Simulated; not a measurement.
**GaCl2(SiH3) (Cl₂GaH₃Si): inputs that go wrong**

Aim: try 2 inputs for GaCl2(SiH3) (Cl₂GaH₃Si) as typed, read how each ends, and find what has to change.

Program: an electronic-structure code, Gaussian basis. Level of theory: the settings change from run to run. These are calculated values, not measurements.

### 1 The relaxed structure

The structure was relaxed beforehand with PBE-D4/def2-SVP.

7 atoms, charge 0, spin multiplicity 1.

Atoms are counted from 1 here; the program's logs count them from 0.

Bond lengths: Ga1–Cl2 2.167 Å, Ga1–Cl3 2.167 Å, Ga1–Si4 2.403 Å, Si4–H5 1.502 Å, Si4–H6 1.502 Å, Si4–H7 1.504 Å. Angles: Cl2–Ga1–Cl3 113.3°, Cl2–Ga1–Si4 123.3°, Cl3–Ga1–Si4 123.4°, Ga1–Si4–H5 109.5°, Ga1–Si4–H6 109.4°, Ga1–Si4–H7 108.3°, H5–Si4–H6 110.4°, H5–Si4–H7 109.6°, H6–Si4–H7 109.5°.

### 2 Attempt 1

The input, in.yaml:

```yaml
crystal:
  periodic: [false, false, false]
  atoms:
    - {symbol: Ga, position_ang: [0.618568, 1.077988, 0.008282]}
    - {symbol: Cl, position_ang: [2.781769, 1.207694, 0.043575]}
    - {symbol: Cl, position_ang: [-0.355392, 3.013826, -0.029449]}
    - {symbol: Si, position_ang: [-0.578199, -1.005270, 0.004138]}
    - {symbol: H, position_ang: [-1.915437, -0.815333, 0.660326]}
    - {symbol: H, position_ang: [0.222830, -2.043137, 0.736429]}
    - {symbol: H, position_ang: [-0.774141, -1.435777, -1.423282]}
basis:
  gaussian: {orbitals: def2-mTZVPP}
hamiltonian: {xc: {name: M06-2X}, dispersion: d3bj}
scf: {omitted_lower_state_checks: [starts]}
```

The run is started by

```sh
dft run in.yaml --threads 4 --pin off --events-out ev --progress --plain --max-ram 3916MiB
```

Log:

```text
Error: YAML parse error: error: line 13 column 19: hamiltonian.xc: no functional is named "M06-2X"; the names, which are not case-sensitive, are SVWN5, SPW92, PBE, PBE0, PBEsol, revPBE, revPBE0, RPBE, rPW86-PBE, HSE06, wPBEh, LC-wPBE, HISS, HF, BLYP, B3LYP, B3LYP5, BHLYP, CAM-B3LYP, r2SCAN, r2SCANh, r2SCAN0, r2SCAN50, B97, wB97, wB97X, wB97X-V, B97M-V, wB97M-V, B2PLYP, B2GP-PLYP, PBE0-DH, PBE-QIDH
  --> <input>:13:19
   |
11 | basis:
12 |   gaussian: {orbitals: def2-mTZVPP}
13 | hamiltonian: {xc: {name: M06-2X}, dispersion: d3bj}
   |                   ^ hamiltonian.xc: no functional is named "M06-2X"; the names, which are not case-sensitive, are SVWN5, SPW92, PBE, PBE0, PBEsol, revPBE, revPBE0, RPBE, rPW86-PBE, HSE06, wPBEh, LC-wPBE, HISS, HF, BLYP, B3LYP, B3LYP5, BHLYP, CAM-B3LYP, r2SCAN, r2SCANh, r2SCAN0, r2SCAN50, B97, wB97, wB97X, wB97X-V, B97M-V, wB97M-V, B2PLYP, B2GP-PLYP, PBE0-DH, PBE-QIDH
14 | scf: {omitted_lower_state_checks: [starts]}
   |
```

It took 0.05 s on 4 threads of Arm Neoverse V1, shared host.

Diagnosis: Refused before any calculation. The method's name isn't one that the program takes here. Cure: name a functional that the program knows.

### 3 Attempt 2

The input, in.yaml:

```yaml
crystal:
  periodic: [false, false, false]
  atoms:
    - {symbol: Ga, position_ang: [0.638422, 1.088082, -0.121393]}
    - {symbol: Cl, position_ang: [2.688256, 1.321159, 0.046126]}
    - {symbol: Cl, position_ang: [-0.332164, 2.988445, -0.121058]}
    - {symbol: Si, position_ang: [-0.761452, -0.963030, -0.038073]}
    - {symbol: H, position_ang: [-2.156938, -0.855006, 0.841611]}
    - {symbol: H, position_ang: [0.355330, -2.071324, 0.691140]}
    - {symbol: H, position_ang: [-0.922267, -1.559419, -1.420709]}
basis:
  gaussian: {orbitals: aug-cc-pVDZ}
hamiltonian: {xc: {name: wB97M-V}}
scf: {lower_state_search: light}
relax: {f_tol: 0.001, max_steps: 3}
output: {forces: true}
```

Launched as before.

Log:

```text
Functional definition: wB97M-V
  name "wB97M-V"
  cite "Mardirossian & Head-Gordon, J. Chem. Phys. 144, 214110 (2016) doi:10.1063/1.4952647"
  cite "Becke, J. Chem. Phys. 107, 8554 (1997) doi:10.1063/1.475007"
  cite "Vydrov & Van Voorhis, J. Chem. Phys. 133, 244103 (2010) doi:10.1063/1.3521275"
  # Of w^i u^j: cxij and so on, Table III.
  parameter omega = 0.3/bohr
  parameter cx = 0.15
  parameter cx01 = 1.007
  parameter cx10 = 0.259
  parameter css00 = 0.443
  parameter css04 = -1.437
  parameter css10 = -4.535
  parameter css20 = -3.390
  parameter css43 = 4.278
  parameter cos00 = 1.000
  parameter cos10 = 1.358
  parameter cos20 = 2.924
  parameter cos21 = -8.812
  parameter cos60 = -1.390
  parameter cos61 = 9.142
  parameter b = 6.0
  parameter c = 0.01
  gx(w, u) = 1 - cx + cx01*u + cx10*w
  gss(w, u) = css00 + css04*u^4 + css10*w + css20*w^2 + css43*w^4*u^3
  gos(w, u) = cos00 + cos10*w + (cos20 + cos21*u)*w^2 + (cos60 + cos61*u)*w^6
  exchange = spin_sum(e_x_unif_sr(omega)*gx(b97_w, b97_u_x)) + cx*exact_x_sr(omega) + exact_x_lr(omega)
  correlation = spin_sum(e_c_pw_mod_same_spin*gss(b97_w, b97_u_same))
      + integral(e_c_pw_mod_opposite_spin*gos(b97_w_opposite, b97_u_opposite)) + vv10(b, c)
1571 factors; integrals over basis functions are off by at most 3.2e-4 eV
575 factors; integrals over basis functions are off by at most 9.6e-7 eV
mean field evaluation 1: about -85345.5537 eV, gradient 2.0e1 eV
mean field evaluation 2: about -85346.3200 eV, gradient 1.5e1 eV
mean field evaluation 4: about -85346.8660 eV, gradient 4.2e-1 eV
mean field evaluation 8: about -85346.8705 eV, gradient 6.8e-3 eV
mean field -85346.87051008 eV, -3136.4396410590 hartree, gradient 3.9e-5 eV, S^2 0.000000; 0 other end points of the search recorded, 0 dependent functions left out
the calculation of the forces begins
reference -85346.87060062 eV, -3136.4396443861 hartree; 41, 41 occupied and 103, 103 virtual orbitals, 1571 factors
relax step   1: F+E_penalty+E_count = -85346.87051008 eV  Δ(F+E_penalty+E_count) = +0.000e0 eV  max|allowed force component| = 1.973e0 eV/Å  Δτ_max = 0.0000 Å  (26 SCF iters, accepted)
these checks for a lower state are left out or cut short: starts, cluster_reference, orbital_swaps, neighbouring_geometries, increment
1571 factors; integrals over basis functions are off by at most 2.3e-4 eV
575 factors; integrals over basis functions are off by at most 1.0e-6 eV
mean field evaluation 16: about -85347.6534 eV, gradient 3.0e-1 eV
mean field -85347.65819934 eV, -3136.4685881051 hartree, gradient 1.5e-5 eV, S^2 0.000000; 0 other end points of the search recorded, 0 dependent functions left out
the calculation of the forces begins
reference -85347.65828227 eV, -3136.4685911529 hartree; 41, 41 occupied and 103, 103 virtual orbitals, 1571 factors
relax step   2: F+E_penalty+E_count = -85347.65819934 eV  Δ(F+E_penalty+E_count) = -7.877e-1 eV  max|allowed force component| = 5.820e-1 eV/Å  Δτ_max = 0.1948 Å  (29 SCF iters, accepted)
these checks for a lower state are left out or cut short: starts, cluster_reference, orbital_swaps, neighbouring_geometries, increment
1571 factors; integrals over basis functions are off by at most 2.3e-4 eV
575 factors; integrals over basis functions are off by at most 1.0e-6 eV
mean field -85347.69717031 eV, -3136.4700202621 hartree, gradient 3.3e-5 eV, S^2 0.000000; 0 other end points of the search recorded, 0 dependent functions left out
the calculation of the forces begins
reference -85347.69725347 eV, -3136.4700233180 hartree; 41, 41 occupied and 103, 103 virtual orbitals, 1571 factors
relax step   3: F+E_penalty+E_count = -85347.69717031 eV  Δ(F+E_penalty+E_count) = -3.897e-2 eV  max|allowed force component| = 6.115e-2 eV/Å  Δτ_max = 0.0985 Å  (26 SCF iters, accepted)
Error: geometry relaxation did not converge after 3 steps: max|allowed force component| = 6.12e-2 eV/Å (threshold 1.0e-3). Raise `relax.max_steps` over both its present limit and 3, loosen `relax.f_tol`, or start from a geometry closer to equilibrium. Where this run's directory can be resumed (`checkpoint.write`), a resume goes on for up to `relax.max_steps` more
```

Wall time 38 s (4 threads of Arm Neoverse V1, shared host); peak memory 0.7 GiB.

Diagnosis: It stopped unconverged. The relaxation is allowed too few steps for its threshold. The start was also shaken off the relaxed geometry, so there is far to go. Cure: raise relax.max_steps.

### 4 Summary

| attempt | level | ended | cause | time |
| --- | --- | --- | --- | --- |
| 1 | M06-2X/def2-mTZVPP | refused | the method's name isn't one that the program takes here | 0.05 s |
| 2 | wB97M-V/aug-cc-pVDZ | not converged | the relaxation is allowed too few steps for its threshold | 38 s |

In words: 1 refused, 1 not converged. A refusal costs next to no computing time.
